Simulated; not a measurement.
# Ti2C: debugging inputs

This session on Ti2C sets out to alter the input in ways that users do by mistake, and trace each outcome to its cause.

Method: DFT r2SCAN, scalar-relativistic, plane waves, PAW.

1 further run of the same task is left out (set aside as unsound or not needed). Runs told in other sessions of the task aren't counted.

## 1. Starting point

The structure is trigonal, space group R-3m (No. 166). Conventional cell: a = 3.081 Å, b = 3.081 Å, c = 14.441 Å, α = 90.00°, β = 90.00°, γ = 120.00°. Around Ti (site symmetry 3m) lie 3 C at 2.11 Å. C (site symmetry -3m) has 6 Ti at 2.11 Å in its first shell of neighbours.

Structure file:

```
Ti C
1.0
     1.54070    0.88952    4.81377
    -1.54070    0.88952    4.81377
     0.00000   -1.77905    4.81377
Ti C
2 1
Direct
  0.24550 0.24550 0.24550
  0.75450 0.75450 0.75450
  0.50000 0.50000 0.50000
```

Source of the structure: the Materials Project (structure only). It is taken as it stands there.

## 2. The base input

The input, input.yaml:

```yaml
crystal:
  lattice:
    - [1.540698181, 0.8895225095, 4.8137698526]
    - [-1.540698181, 0.8895225095, 4.8137698526]
    - [0.0, -1.779045019, 4.8137698526]
  atoms:
    - { symbol: Ti, position: [0.24549783, 0.24549783, 0.24549783] }
    - { symbol: Ti, position: [0.75450217, 0.75450217, 0.75450217] }
    - { symbol: C, position: [0.5, 0.5, 0.5] }
basis:
  ecutwfc: 500
kpoints:
  mp_grid: { grid: [18, 18, 18] }
hamiltonian:
  xc: r2scan
scf:
  occupations: { method: gaussian, width: 0.1 }
output:
  forces: true
  stress: true
  eigenvalues: true
  populations: true
  write_density: true
  write_potential: true
  elf: true
  volumetric_format: npy
```

It was run beforehand and gave: -1754.2125 eV/atom at zero smearing, pressure -0.50 GPa, largest force 0.084 eV/Å, no gap on the mesh, in 7 SCF cycles and 61 s.

The trials below also drop the population analysis, and some take a cap on SCF cycles, a coarser mesh or a wider smearing so that they end quickly.

## 3. Trial 1

The input, input.yaml:

```yaml
crystal:
  lattice:
    - [2.9114987631, 1.6809545946, 9.0967102739]
    - [-2.9114987631, 1.6809545946, 9.0967102739]
    - [0.0, -3.3619091893, 9.0967102739]
  atoms:
    - { symbol: Ti, position: [0.24549783, 0.24549783, 0.24549783] }
    - { symbol: Ti, position: [0.75450217, 0.75450217, 0.75450217] }
    - { symbol: C, position: [0.5, 0.5, 0.5] }
basis:
  ecutwfc: 500
kpoints:
  mp_grid: { grid: [6, 6, 6] }
hamiltonian:
  xc: r2scan
scf:
  occupations: { method: gaussian, width: 0.1 }
  max_iter: 91
output:
  forces: true
  stress: true
  eigenvalues: true
```

The run is started by

```sh
dft run input.yaml --threads 1 --pin off --max-ram 2560MiB --backend cpu --events-out ev --progress --plain --runs-dir out
```

The log of the run, shortened:

```text
Warning: RAYON_NUM_THREADS=1 ignored (pool sized by the plan → 1); use --threads N
[...]
band count auto-derived: 23, from the close of a first SCF at 18 (N_el = 28.0; filled up to band 14; 18 by the electrons, moments and atoms)
[...]
Pseudopotentials: kind: paw
Pseudopotential: Ti, paw, valence charge 12, recommended cutoff 500 eV (meta_gga), Ti.paw
Pseudopotential: C, paw, valence charge 4, recommended cutoff 500 eV (meta_gga), C.paw
Functional definition: r2SCAN
[...]
Crystal: 3 atoms, lattice volume = 267.121 Å³
Basis set: ecut = 500 eV, 6795 PW (Γ), FFT grids on a1−a3, a2−a3, a3, exchange–correlation on 180×180×288 points (64 copies of the dense FFT grid, shifted against one another)
Bands: 18, of which v1, the nominal top of the filled ones, is band 14 counted from 1 (13 counted from 0)
Symmetry: 12 space group operations
Space group: R-3m (ITA 166), of the structure as read, at distance tolerance 6.4e-5 Å
k-points: 32 of 216
[...]
SCF iter   1: F=—  HF=-5240.471379 eV  |F-HF|=—  |Δ(HF+E_count)|=         —  Δρ=2.22e-2  dr2=2.70e0  dr2_τ=6.30e-2  ethr=1.77e-3  ⟨swp⟩=4.6  Hψ=2689  notcnv=0
[...]
SCF 1, on 18 bands, converged in 12 iterations: F = -5240.964155 eV; the run's SCF on all bands comes behind
The result of the SCF on 18 bands, without a stress, told ahead of the SCF on all bands, whose result is the run's:
SCF converged after 12 iterations
Free energy (F): -5240.964155 eV
[...]
E sigma→0 (E₀):  -5240.907516 eV
Entropy (-TS):   -0.113279 eV (-37.760 meV/atom)
Fermi energy:    -0.876485 eV
[...]
--- Forces (eV/Å), atoms counted from 1 ---
  atom   1  Ti    -0.00000000     0.00000000    -0.97348991
  atom   2  Ti     0.00000000    -0.00000000     0.97348991
  atom   3  C     -0.00000000     0.00000000     0.00000000
[...]
--- Band table (eV; the first three rows and the last of 32) ---
  k-point 0: bands = ["-61.1018", "-61.1018", "-36.3422", "-36.3422", "-36.3422", "-36.3422", "-36.3419", "-36.3418", "-9.6267", "-2.0651", "-1.7389", "-1.2009", "-1.2009", "-0.8867", "-0.8867", "-0.3573", "-0.3573", "-0.2274"]
[...]
SCF iter   3: F=-5240.964155 eV  HF=-5240.964155 eV  |F-HF|=2.15e-8  |Δ(HF+E_count)|=   1.77e-7  Δρ=3.14e-6  dr2=3.49e-8  dr2_τ=1.09e-9  ethr=3.57e-10  ⟨swp⟩=3.0  Hψ=2369  notcnv=0
[...]
SCF converged after 15 iterations (12 of them on 18 bands)
Free energy (F): -5240.964155 eV
[...]
E sigma→0 (E₀):  -5240.907516 eV
Entropy (-TS):   -0.113278 eV (-37.759 meV/atom)
Fermi energy:    -0.876442 eV
[...]
--- Forces (eV/Å), atoms counted from 1 ---
  atom   1  Ti    -0.00000000     0.00000000    -0.97346737
  atom   2  Ti     0.00000000    -0.00000000     0.97346737
  atom   3  C     -0.00000000    -0.00000000    -0.00000000
[...]
--- Stress (GPa, compression-positive) ---
       -4.012435       0.000000      -0.000000
        0.000000      -4.012435      -0.000000
       -0.000000      -0.000000      -3.711440
  P = ⅓ Tr σ = -3.9121 GPa (-39.121 kbar)
--- Band table (eV; the first three rows and the last of 32) ---
[...]
```

Run time: 47 s. Hardware: 1 thread of Oxide Virtual Turin-like (Zen 5), shared host; peak memory 1.2 GiB.

Cause: The run finishes without an error. The fault is lattice vectors in bohr read as angstrom. It gives an energy at zero smearing 7.24 eV per atom above the sound run's, a pressure of -3.9 GPa against -0.5 and a largest force of 0.97 eV/Å against 0.08. Remedy: the vectors in angstrom.

## 4. Trial 2: an altered input

input.yaml: that of step 2 with these lines changed.

```diff
@@ -17,2 +17,4 @@
   occupations: { method: gaussian, width: 0.1 }
+  max_iter: 12
+  convergence: { dr2_threshold: "1e-19 eV" }
 output:
@@ -21,6 +23 @@
   eigenvalues: true
-  populations: true
-  write_density: true
-  write_potential: true
-  elf: true
-  volumetric_format: npy
```

The run is started by

```sh
dft run input.yaml --threads 1 --pin off --max-ram 2560MiB --backend cpu --events-out ev --progress --plain --runs-dir out
```

The log of the run:

```text
Warning: RAYON_NUM_THREADS=1 ignored (pool sized by the plan → 1); use --threads N
basis.fft_grid_basis auto: the FFT boxes are laid along the combinations [[1, 0, -1], [0, 1, -1], [0, 0, 1]] of the cell's own vectors, 3.081, 3.081 and 5.132 Å long. The dense box has 24×24×40 points. Along the cell's own vectors, as sized, it would have 40×40×40, 2.78 times as many. Of the 12 symmetry operations that the crystal satisfies within crystal.symmetry.tolerance (time reversal apart; of a slab, those that keep its plane) the dense box along the cell's own vectors carries 12, and the one as laid loses 8 of those. basis.fft_grid_basis: typed keeps the cell's own vectors: state it where this run's energies or levels are differenced outside the engine with another run's, or held beside a run that keeps those vectors.
Engine: dft, x86_64-unknown-linux-gnu
Pseudopotentials: kind: paw
Pseudopotential: Ti, paw, valence charge 12, recommended cutoff 500 eV (meta_gga), Ti.paw
Pseudopotential: C, paw, valence charge 4, recommended cutoff 500 eV (meta_gga), C.paw
Functional definition: r2SCAN
  parameter k0 = 0.174
  parameter k1 = 0.065
  parameter a1 = 4.9479
  exchange = r2scan_x(k0 = k0, k1 = k1, a1 = a1)
  correlation = r2scan_c
Crystal: 3 atoms, lattice volume = 39.583 Å³
Basis set: ecut = 500 eV, 1013 PW (Γ), FFT grids on a1−a3, a2−a3, a3, exchange–correlation on 96×96×160 points (64 copies of the dense FFT grid, shifted against one another)
Bands: 18, of which v1, the nominal top of the filled ones, is band 14 counted from 1 (13 counted from 0)
Symmetry: 12 space group operations
Space group: R-3m (ITA 166), of the structure as read, at distance tolerance 3.4e-5 Å
k-points: 580 of 5832
Non-local potential: Ti, projectors of the file, l = 0: 3, l = 1: 2, l = 2: 3, l = 3: 1
Non-local potential: C, projectors of the file, l = 0: 2, l = 1: 2, l = 2: 1
PAW form: soft (Blöchl's): semilocal exchange-correlation on the pseudo side does not see the compensation charge
PAW frozen core: Ti, regenerated for the run's functional (the file was generated under x = pbe(κ = 0.804, μ = 0.2195149727645171), c = pbe(β = 0.06672455060314922))
PAW frozen core: C, regenerated for the run's functional (the file was generated under x = pbe(κ = 0.804, μ = 0.2195149727645171), c = pbe(β = 0.06672455060314922))
PAW one-centre angular grid: Ti, 590 points (default); XC on 160 Gauss nodes
PAW one-centre angular grid: C, 302 points (default); XC on 239 of its mesh's 2573 points in the sphere
Initial density: superposition of atomic densities (neutral atoms: chi_scale 0, normalization atom), corrected by the library's trained network
Initial wavefunctions: pseudopotential atomic-orbital guess
Functional: x = r2scan, c = r2scan; τ floored in thin density (d = 2e-4 eV/Å³)
SCF iter   1: F=—  HF=-5262.600444 eV  |F-HF|=—  |Δ(HF+E_count)|=         —  Δρ=1.73e-2  dr2=1.39e-1  dr2_τ=1.71e-1  ethr=1.77e-3  ⟨swp⟩=4.2  Hψ=41406  notcnv=0
preconditioner: auto → Kerker (q_TF=auto, 2.575 Å⁻¹)  [metal: Δε(μ)=0.004 eV  Ē_g=5.952 eV  σ=0.100 eV  W_gap=0.02  n_scr=14 (ndim 8)  ℏωp=20.4 eV  f_vac=0.000  D(μ)=1.88/eV (n_scr^D=22)]
SCF iter   2: F=—  HF=-5262.641505 eV  |F-HF|=—  |Δ(HF+E_count)|=   4.11e-2  Δρ=5.49e-3  dr2=1.20e-2  dr2_τ=2.05e-3  ethr=4.98e-4  ⟨swp⟩=2.1  Hψ=21139  notcnv=0  defer=17
SCF iter   3: F=—  HF=-5262.641880 eV  |F-HF|=—  |Δ(HF+E_count)|=   3.75e-4  Δρ=2.78e-3  dr2=2.43e-3  dr2_τ=1.56e-4  ethr=4.30e-5  ⟨swp⟩=2.1  Hψ=13058  notcnv=0  defer=17
SCF iter   4: F=—  HF=-5262.642577 eV  |F-HF|=—  |Δ(HF+E_count)|=   6.97e-4  Δρ=5.36e-4  dr2=2.26e-4  dr2_τ=1.58e-5  ethr=8.69e-6  ⟨swp⟩=2.1  Hψ=13902  notcnv=0  defer=17
SCF iter   5: F=—  HF=-5262.642579 eV  |F-HF|=—  |Δ(HF+E_count)|=   2.54e-6  Δρ=1.50e-4  dr2=9.70e-6  dr2_τ=5.88e-7  ethr=8.08e-7  ⟨swp⟩=2.0  Hψ=13856  notcnv=0  defer=17
SCF iter   6: F=—  HF=-5262.642581 eV  |F-HF|=—  |Δ(HF+E_count)|=   1.36e-6  Δρ=4.45e-5  dr2=5.45e-7  dr2_τ=2.53e-8  ethr=3.46e-8  ⟨swp⟩=2.0  Hψ=13910  notcnv=0  defer=17
SCF iter   7: F=—  HF=-5262.642582 eV  |F-HF|=—  |Δ(HF+E_count)|=   7.22e-7  Δρ=1.07e-5  dr2=4.57e-8  dr2_τ=1.99e-9  ethr=1.95e-9  ⟨swp⟩=2.0  Hψ=13999  notcnv=0  defer=17
SCF iter   8: F=—  HF=-5262.642582 eV  |F-HF|=—  |Δ(HF+E_count)|=   1.47e-8  Δρ=2.31e-6  dr2=2.27e-9  dr2_τ=7.09e-11  ethr=1.63e-10  ⟨swp⟩=2.0  Hψ=14159  notcnv=0  defer=17
SCF iter   9: F=—  HF=-5262.642582 eV  |F-HF|=—  |Δ(HF+E_count)|=  1.59e-10  Δρ=7.88e-7  dr2=3.31e-10  dr2_τ=1.09e-11  ethr=8.12e-12  ⟨swp⟩=2.3  Hψ=16236  notcnv=0  defer=17
SCF iter  10: F=—  HF=-5262.642582 eV  |F-HF|=—  |Δ(HF+E_count)|=    0.00e0  Δρ=1.65e-7  dr2=1.13e-11  dr2_τ=3.27e-13  ethr=1.18e-12  ⟨swp⟩=1.2  Hψ=26904  notcnv=0
SCF iter  11: F=—  HF=-5262.642582 eV  |F-HF|=—  |Δ(HF+E_count)|=  2.73e-12  Δρ=3.61e-8  dr2=3.93e-13  dr2_τ=1.44e-14  ethr=1.00e-12  ⟨swp⟩=1.0  Hψ=26485  notcnv=0
SCF iter  12: F=—  HF=-5262.642582 eV  |F-HF|=—  |Δ(HF+E_count)|=  9.09e-13  Δρ=9.02e-9  dr2=3.29e-14  dr2_τ=1.69e-15  ethr=1.00e-12  ⟨swp⟩=1.0  Hψ=28373  notcnv=0
Error: did not converge after 12 iterations: dr2 = 3.29e-14 (threshold 1.00e-19), under the density mixer `msr1`, which `scf.mixing.algorithm: auto` chose by the deck's other keys (type `scf.mixing.algorithm: msr1` to keep it); raise `scf.max_iter`, which need not help a stalled SCF, or adjust the mixing (`scf.mixing`) or, under a smearing, its width (`scf.occupations.width`, in either direction: another width is another result); this SCF holds its density and magnetisation to the symmetry operations that it keeps, and cannot end on a state that breaks one of them: if the state sought breaks one, re-run with `crystal.symmetry.detect: false`, without `crystal.symmetry.time_reversal: true`, on a non-collinear deck whose state breaks time reversal, with `crystal.symmetry.time_reversal: false` beside it (there exact exchange or a DFT+U term alone can polarise the run; a magnetic state wants starting moments), where the deck allows it (that run may end on another state, and need not converge either); this run sums exchange and correlation on more points than the dense box has (`basis.xc_grid`), where a deck that converges on the dense box may not converge: try another level (where the key is left out runs that use forces, runs that use the stress, dielectric runs by a finite field, finite-displacement phonons, runs of phonons.displacement_patterns under a GGA or a meta-GGA, phonons by method: dfpt, dielectric runs by the response, runs on support functions, runs on PAW files under a meta-GGA or a hybrid on one, runs at kind: all_electron or under a hybrid on a GGA, runs under a text's formulas of a gradient, and runs on PAW files that evaluate rPW86 or Becke's exchange or LYP's correlation can take a finer level, which can go by the root key accuracy; a number is taken as typed), or, where it is served, `1`, the dense box, on which forces and the stress change with where the atoms sit on the grid; a lower level also moves a field's Born charges, by the response (dielectric, § Limitations, in the input reference) or by a finite field; under a meta-GGA, try another mixer (`scf.mixing.algorithm: anderson` or `broyden`); mind that the stability of the state on which such a run converges can go unchecked at the default of `scf.lower_state_search`; see `basis.xc_grid`, Limitations — the other mixer that `auto` picks from is left to try (`scf.mixing.algorithm: broyden`); it can need more iterations, either can converge an SCF that the other leaves open, and the two can end on different states; the input reference at `scf.mixing.algorithm` says more, and from which start to try it
```

Run time: 47 s. Hardware: 1 thread of Oxide Virtual Turin-like (Zen 5), shared host; peak memory 0.75 GiB.

Cause: The run ended without meeting its threshold. The fault is an SCF threshold too tight for the iterations allowed. The residual can't fall so far within the iterations allowed. The cure is the default threshold.

## 5. Trial 3: the input is changed

input.yaml: that of step 2 with these lines changed.

```diff
@@ -10,3 +10,3 @@
 basis:
-  ecutwfc: 500
+  ecutwfc: 60
 kpoints:
@@ -17,2 +17,3 @@
   occupations: { method: gaussian, width: 0.1 }
+  max_iter: 63
 output:
@@ -21,6 +22 @@
   eigenvalues: true
-  populations: true
-  write_density: true
-  write_potential: true
-  elf: true
-  volumetric_format: npy
```

The run is started by

```sh
dft run input.yaml --threads 1 --pin off --max-ram 2560MiB --backend cpu --events-out ev --progress --plain --runs-dir out
```

The log of the run, shortened:

```text
Warning: basis.ecutwfc = 60 eV is below the records' recommended 500 eV, and the density's cutoff is lower with it unless basis.ecutrho_ratio is high enough to keep the records' density cutoff: compare with a run at a higher cutoff
Warning: RAYON_NUM_THREADS=1 ignored (pool sized by the plan → 1); use --threads N
[...]
Pseudopotentials: kind: paw
Pseudopotential: Ti, paw, valence charge 12, recommended cutoff 500 eV (meta_gga), Ti.paw
Pseudopotential: C, paw, valence charge 4, recommended cutoff 500 eV (meta_gga), C.paw
Functional definition: r2SCAN
[...]
Crystal: 3 atoms, lattice volume = 39.583 Å³
Basis set: ecut = 60 eV, 37 PW (Γ), FFT grids on a1−a3, a2−a3, a3, exchange–correlation on 48×48×60 points (64 copies of the dense FFT grid, shifted against one another)
Bands: 18, of which v1, the nominal top of the filled ones, is band 14 counted from 1 (13 counted from 0)
Symmetry: 12 space group operations
Space group: R-3m (ITA 166), of the structure as read, at distance tolerance 3.4e-5 Å
k-points: 580 of 5832
[...]
SCF iter   9: F=-4775.655248 eV  HF=-4775.655248 eV  |F-HF|=1.51e-9  |Δ(HF+E_count)|=   2.41e-8  Δρ=3.58e-6  dr2=3.98e-9  dr2_τ=7.59e-11  ethr=3.57e-10  ⟨swp⟩=8.0  Hψ=47546  notcnv=0
[...]
SCF converged after 9 iterations
Free energy (F): -4775.655248 eV
[...]
E sigma→0 (E₀):  -4775.652589 eV
Entropy (-TS):   -0.005317 eV (-1.772 meV/atom)
Fermi energy:    21.931340 eV
[...]
--- Forces (eV/Å), atoms counted from 1 ---
  atom   1  Ti     0.00000000    -0.00000000    -8.56219508
  atom   2  Ti    -0.00000000     0.00000000     8.56219508
  atom   3  C      0.00000000    -0.00000000    -0.00000000
[...]
--- Stress (GPa, compression-positive) ---
     -190.434682       0.000000      -0.000000
        0.000000    -190.434682      -0.000000
       -0.000000      -0.000000    -202.276521
  P = ⅓ Tr σ = -194.3820 GPa (-1943.820 kbar)
--- Band table (eV; the first three rows and the last of 580) ---
  k-point 0: bands = ["-80.0919", "-77.1843", "-29.2234", "-12.7661", "-12.7661", "-11.8140", "-9.3847", "-9.3847", "4.8390", "14.9602", "18.5253", "18.9022", "18.9022", "24.5007", "24.5007", "24.6733", "25.1514", "27.8600"]
[...]
```

Wall time 8.1 s (1 thread of Oxide Virtual Turin-like (Zen 5), shared host); peak memory 0.4 GiB.

**Diagnosis.** The run finishes without an error. The fault is a cutoff meant in rydberg typed as eV. A bare number is read in eV; 1 Ry is 13.606 eV. It gives an energy at zero smearing 162 eV per atom above the sound run's, a pressure of -194.4 GPa against -0.5 and a largest force of 8.56 eV/Å against 0.08. The cure is a cutoff in eV, here the recommended one.

[end of part 1 of 2]
